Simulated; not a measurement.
# C4H3F3: single points with varied inputs, part 2 of 2

Gaussian basis; the settings change from run to run.

**7. RPA/x2c-TZVPPall**

Set apart from the defaults: multiplicity 3, correlated electrons set to all, high accuracy.

The input, in.yaml:

```yaml
crystal:
  periodic: [false, false, false]
  atoms:
    - {symbol: F, position_ang: [-2.851618, -0.161909, 0.167033]}
    - {symbol: C, position_ang: [-1.841721, 0.643072, 0.647031]}
    - {symbol: C, position_ang: [-0.541988, 0.186122, 0.191709]}
    - {symbol: C, position_ang: [0.545756, -0.168113, -0.169047]}
    - {symbol: C, position_ang: [1.836926, -0.648168, -0.641347]}
    - {symbol: F, position_ang: [2.474943, 0.312071, -1.354116]}
    - {symbol: F, position_ang: [2.637635, -0.978208, 0.401287]}
    - {symbol: H, position_ang: [-1.882189, 0.629822, 1.740564]}
    - {symbol: H, position_ang: [-2.022689, 1.665060, 0.300008]}
    - {symbol: H, position_ang: [1.728146, -1.530851, -1.280021]}
basis:
  gaussian: {orbitals: x2c-TZVPPall}
magnetization: {spin_polarized: true, initial_magnetization: 2}
hamiltonian: {xc: {name: r2SCAN}}
correlation: {method: rpa, electrons: all}
accuracy: high
```

Run with:

```bash
> dft run in.yaml --threads 4 --pin off --events-out ev --progress --plain --max-ram 10444MiB
```

The log of the run, shortened:

```text
Functional definition: r2SCAN
  name "r2SCAN"
  cite "Furness, Kaplan, Ning, Perdew & Sun, J. Phys. Chem. Lett. 11, 8208 (2020) doi:10.1021/acs.jpclett.0c02405"
  cite "Furness, Kaplan, Ning, Perdew & Sun, J. Phys. Chem. Lett. 11, 9248 (2020) doi:10.1021/acs.jpclett.0c03077"
  parent r2scan
[...]
4486 factors; integrals over basis functions are off by at most 4.5e-8 eV
[...]
mean field -12348.15775617 eV, -453.7864276574 hartree, gradient 1.9e-8 eV, S^2 2.010417; 6 other end points of the search recorded, 0 dependent functions left out
reference -12292.34903030 eV, -451.7354948099 hartree; 28, 26 occupied and 231, 233 virtual orbitals, 4486 factors
Total energy: -12352.56533074 eV, -453.9484030350 hartree
Relativity: scalar
```

Run time: 5.6 min. Hardware: 4 threads of Arm Neoverse V2, shared host; peak memory 3 GiB.

⟨S²⟩ 2.010.

**8. HSE06/def2-TZVP**

This run has atoms shaken by 0.08 Å, D3(BJ) dispersion.

The input, in.yaml:

```yaml
crystal:
  periodic: [false, false, false]
  atoms:
    - {symbol: F, position_ang: [-2.762617, -0.109319, 0.168007]}
    - {symbol: C, position_ang: [-1.775210, 0.776856, 0.786699]}
    - {symbol: C, position_ang: [-0.579940, 0.237087, 0.176870]}
    - {symbol: C, position_ang: [0.445283, 0.101669, -0.102805]}
    - {symbol: C, position_ang: [1.772301, -0.684566, -0.615232]}
    - {symbol: F, position_ang: [2.357141, 0.330429, -1.362186]}
    - {symbol: F, position_ang: [2.573566, -1.038420, 0.310299]}
    - {symbol: H, position_ang: [-1.905582, 0.587672, 1.759558]}
    - {symbol: H, position_ang: [-1.942012, 1.633666, 0.262705]}
    - {symbol: H, position_ang: [1.714996, -1.551050, -1.168928]}
basis:
  gaussian: {orbitals: def2-TZVP}
hamiltonian: {xc: {name: HSE06}, dispersion: d3bj}
output: {forces: true}
```

The command is unchanged.

The log of the run, shortened:

```text
Functional definition: HSE06
  name "HSE06"
  cite "Heyd, Scuseria & Ernzerhof, J. Chem. Phys. 118, 8207 (2003) doi:10.1063/1.1564060"
  cite "Krukau, Vydrov, Izmaylov & Scuseria, J. Chem. Phys. 125, 224106 (2006) doi:10.1063/1.2404663"
  cite "Heyd & Scuseria, J. Chem. Phys. 120, 7274 (2004) doi:10.1063/1.1668634"
  cite "Ernzerhof & Perdew, J. Chem. Phys. 109, 3313 (1998) doi:10.1063/1.476928"
  cite "Perdew, Burke & Ernzerhof, Phys. Rev. Lett. 77, 3865 (1996) doi:10.1103/PhysRevLett.77.3865"
  parent pbe
[...]
  # The whole range is PBE's own exchange, as in plane waves. The composition of these papers is wPBEh.
[...]
1320 factors; their error is unknown
97 factors; integrals over basis functions are off by at most 2.3e-7 eV
[...]
Atom 0 at    -2.762617    -0.109319     0.168007 Å, force    -0.337931     0.577722     0.668291 eV/Å
Atom 1 at    -1.775210     0.776856     0.786699 Å, force    -0.340897    -4.591079    -5.522960 eV/Å
Atom 2 at    -0.579940     0.237087     0.176870 Å, force   -18.380631     4.331429     7.190427 eV/Å
Atom 3 at     0.445283     0.101669    -0.102805 Å, force    22.041749    -6.962093    -6.804654 eV/Å
Atom 4 at     1.772301    -0.684566    -0.615232 Å, force    -2.798133     5.742852    -0.176771 eV/Å
Atom 5 at     2.357141     0.330429    -1.362186 Å, force     0.394924    -0.935718    -0.077036 eV/Å
Atom 6 at     2.573566    -1.038420     0.310299 Å, force     1.877096    -0.146819     3.048668 eV/Å
Atom 7 at    -1.905582     0.587672     1.759558 Å, force    -0.140038     0.304760     3.911014 eV/Å
Atom 8 at    -1.942012     1.633666     0.262705 Å, force    -0.766683     3.285400    -0.127801 eV/Å
Atom 9 at     1.714996    -1.551050    -1.168928 Å, force    -1.549455    -1.606453    -2.109178 eV/Å
Dipole moment:    -0.032835     0.022761     0.213523 e Å
```

Run time: 3.8 s. Hardware: 4 threads of Arm Neoverse V2, shared host; peak memory 0.63 GiB.

Largest force 24.096 eV/Å, dipole 1.04 D.

**9. wB97X-V/cc-pVTZ**

The input, in.yaml:

```yaml
crystal:
  periodic: [false, false, false]
  atoms:
    - {symbol: F, position_ang: [-2.851618, -0.161909, 0.167033]}
    - {symbol: C, position_ang: [-1.841721, 0.643072, 0.647031]}
    - {symbol: C, position_ang: [-0.541988, 0.186122, 0.191709]}
    - {symbol: C, position_ang: [0.545756, -0.168113, -0.169047]}
    - {symbol: C, position_ang: [1.836926, -0.648168, -0.641347]}
    - {symbol: F, position_ang: [2.474943, 0.312071, -1.354116]}
    - {symbol: F, position_ang: [2.637635, -0.978208, 0.401287]}
    - {symbol: H, position_ang: [-1.882189, 0.629822, 1.740564]}
    - {symbol: H, position_ang: [-2.022689, 1.665060, 0.300008]}
    - {symbol: H, position_ang: [1.728146, -1.530851, -1.280021]}
basis:
  gaussian: {orbitals: cc-pVTZ}
hamiltonian: {xc: {name: wB97X-V}}
output: {forces: true}
```

The command is unchanged.

The log of the run, shortened:

```text
Functional definition: wB97X-V
  name "wB97X-V"
  cite "Mardirossian & Head-Gordon, Phys. Chem. Chem. Phys. 16, 9904 (2014) doi:10.1039/C3CP54374A"
  cite "Becke, J. Chem. Phys. 107, 8554 (1997) doi:10.1063/1.475007"
  cite "Vydrov & Van Voorhis, J. Chem. Phys. 133, 244103 (2010) doi:10.1063/1.3521275"
[...]
      + integral(e_c_pw_opposite_spin*poly(b97_u_opposite, cos0, cos1)) + vv10(b, c)
1274 factors; their error is unknown
299 factors; integrals over basis functions are off by at most 6.8e-6 eV
[...]
mean field -12345.65148723 eV, -453.6943239724 hartree, gradient 1.6e-5 eV, S^2 0.000000; 0 other end points of the search recorded, 0 dependent functions left out
[...]
reference -12345.65148562 eV, -453.6943239135 hartree; 27, 27 occupied and 225, 225 virtual orbitals, 1274 factors
Total energy: -12345.65148562 eV, -453.6943239135 hartree
Atom 0 at    -2.851618    -0.161909     0.167033 Å, force    -0.124682    -0.134664    -0.084749 eV/Å
Atom 1 at    -1.841721     0.643072     0.647031 Å, force    -0.256025     0.291746     0.234636 eV/Å
Atom 2 at    -0.541988     0.186122     0.191709 Å, force     0.577689    -0.212349    -0.208796 eV/Å
Atom 3 at     0.545756    -0.168113    -0.169047 Å, force    -0.542499     0.201317     0.197846 eV/Å
Atom 4 at     1.836926    -0.648168    -0.641347 Å, force     0.140465    -0.271455    -0.212280 eV/Å
Atom 5 at     2.474943     0.312071    -1.354116 Å, force     0.080492     0.166081    -0.103771 eV/Å
Atom 6 at     2.637635    -0.978208     0.401287 Å, force     0.106606    -0.040984     0.178160 eV/Å
Atom 7 at    -1.882189     0.629822     1.740564 Å, force     0.009295    -0.000724    -0.009372 eV/Å
Atom 8 at    -2.022689     1.665060     0.300008 Å, force     0.010145    -0.007993     0.001349 eV/Å
Atom 9 at     1.728146    -1.530851    -1.280021 Å, force    -0.001486     0.009024     0.006976 eV/Å
Dipole moment:    -0.201269     0.095653     0.084073 e Å
```

Wall time 8.5 s (4 threads of Arm Neoverse V2, shared host); peak memory 0.81 GiB.

Largest force 0.650 eV/Å, dipole 1.14 D.

**10. BHLYP/def2-TZVPD**

Options: atoms shaken by 0.03 Å, a grid of angular degree 23, the search for lower states set to off.

The input, in.yaml:

```yaml
crystal:
  periodic: [false, false, false]
  atoms:
    - {symbol: F, position_ang: [-2.862848, -0.201087, 0.181363]}
    - {symbol: C, position_ang: [-1.835787, 0.645730, 0.700740]}
    - {symbol: C, position_ang: [-0.533142, 0.166737, 0.199247]}
    - {symbol: C, position_ang: [0.541281, -0.116645, -0.196520]}
    - {symbol: C, position_ang: [1.807810, -0.640564, -0.646543]}
    - {symbol: F, position_ang: [2.489089, 0.360042, -1.363648]}
    - {symbol: F, position_ang: [2.666000, -0.981851, 0.415404]}
    - {symbol: H, position_ang: [-1.904409, 0.682604, 1.699319]}
    - {symbol: H, position_ang: [-1.984350, 1.644231, 0.335558]}
    - {symbol: H, position_ang: [1.689438, -1.580909, -1.310639]}
basis:
  gaussian: {orbitals: def2-TZVPD, final_grid: {core_spheres: 8, valence_spheres: 7, degree: 23}}
hamiltonian: {xc: {name: BHLYP}}
scf: {lower_state_search: off}
output: {forces: true}
```

Same command.

The log of the run, shortened:

```text
Functional definition: BHLYP
  name "BHLYP"
  cite "Becke, J. Chem. Phys. 98, 1372 (1993) doi:10.1063/1.464304"
  cite "Becke, Phys. Rev. A 38, 3098 (1988) doi:10.1103/PhysRevA.38.3098"
  cite "Lee, Yang & Parr, Phys. Rev. B 37, 785 (1988) doi:10.1103/PhysRevB.37.785"
[...]
1726 factors; their error is unknown
[...]
mean field -12344.34918305 eV, -453.6464651766 hartree, gradient 5.3e-6 eV, S^2 0.000000; 0 other end points of the search recorded, 0 dependent functions left out
[...]
reference -12344.34941210 eV, -453.6464735943 hartree; 27, 27 occupied and 268, 268 virtual orbitals, 1726 factors
Total energy: -12344.34941210 eV, -453.6464735943 hartree
Atom 0 at    -2.862848    -0.201087     0.181363 Å, force     1.187899     1.215210     0.821728 eV/Å
Atom 1 at    -1.835787     0.645730     0.700740 Å, force     0.010588    -1.340645    -4.568657 eV/Å
Atom 2 at    -0.533142     0.166737     0.199247 Å, force    -1.487164     0.664339     0.841630 eV/Å
Atom 3 at     0.541281    -0.116645    -0.196520 Å, force     0.860540    -0.667176     0.027633 eV/Å
Atom 4 at     1.807810    -0.640564    -0.646543 Å, force     2.142600    -0.469694    -0.796683 eV/Å
Atom 5 at     2.489089     0.360042    -1.363648 Å, force    -0.975336    -1.720071     0.945179 eV/Å
Atom 6 at     2.666000    -0.981851     0.415404 Å, force    -1.599093     0.558341    -1.643183 eV/Å
Atom 7 at    -1.904409     0.682604     1.699319 Å, force    -0.178907    -0.365880     3.527483 eV/Å
Atom 8 at    -1.984350     1.644231     0.335558 Å, force    -0.314688     0.230040    -0.360064 eV/Å
Atom 9 at     1.689438    -1.580909    -1.310639 Å, force     0.353561     1.895538     1.204934 eV/Å
Dipole moment:    -0.280443     0.121324     0.124697 e Å
Checks for a lower state left out: stability, starts, cluster_reference, orbital_swaps, neighbouring_geometries, increment
```

Wall time 4.7 s (4 threads of Arm Neoverse V2, shared host); peak memory 0.99 GiB.

Largest force 4.761 eV/Å, dipole 1.59 D.

**11. All runs side by side**

| level | charge | multiplicity | geometry | functions | energy (eV) | time |
| --- | --- | --- | --- | --- | --- | --- |
| wB97/def2-mTZVP | 0 | 1 | relaxed | 142 | -12347.734 | 12 s |
| HSE06/def2-TZVP | 0 | 1 | relaxed | 235 | -12337.049 | 3.8 s |
| SPW92/aug-pcseg-2 | 0 | 1 | relaxed | 391 | -12260.015 | 2.9 s |
| CCSD(T)/def2-mTZVP | 0 | 1 | shaken | 142 | -12315.352 | 33 s |
| RPA/ANO-RCC-VTZP | 0 | 1 | relaxed | 252 | -12331.995 | 14 s |
| RPA/x2c-TZVPPall | 0 | 3 | relaxed | 259 | -12352.565 | 5.6 min |
| HSE06/def2-TZVP | 0 | 1 | shaken | 235 | -12334.018 | 3.8 s |
| wB97X-V/cc-pVTZ | 0 | 1 | relaxed | 252 | -12345.651 | 8.5 s |
| BHLYP/def2-TZVPD | 0 | 1 | shaken | 295 | -12344.349 | 4.7 s |

**12. Outcome**

The summary covers parts 1 to 2.

| quantity | value |
| --- | --- |
| runs | 9 |
| quickest | SPW92/aug-pcseg-2, 2.9 s |
| slowest | RPA/x2c-TZVPPall, 5.6 min |
| spread of total energies, same state and geometry | 87.7 eV |
| dipole, same state and geometry | 1.14 to 1.22 D |

RPA/x2c-TZVPPall took 117 times as long as SPW92/aug-pcseg-2. The jobs differ in tasks and options as well as level. Total energies at one charge and spin differ by 88 eV between levels, so only differences within one level mean anything. At the PBE0-D4/def2-TZVP geometry and in the same state, runs without warnings or point charges leave forces up to 1.11 eV/Å (SPW92/aug-pcseg-2), against 24.1 eV/Å where the atoms were moved. At that geometry and state the dipole changes by 7 % between the lowest and highest value.
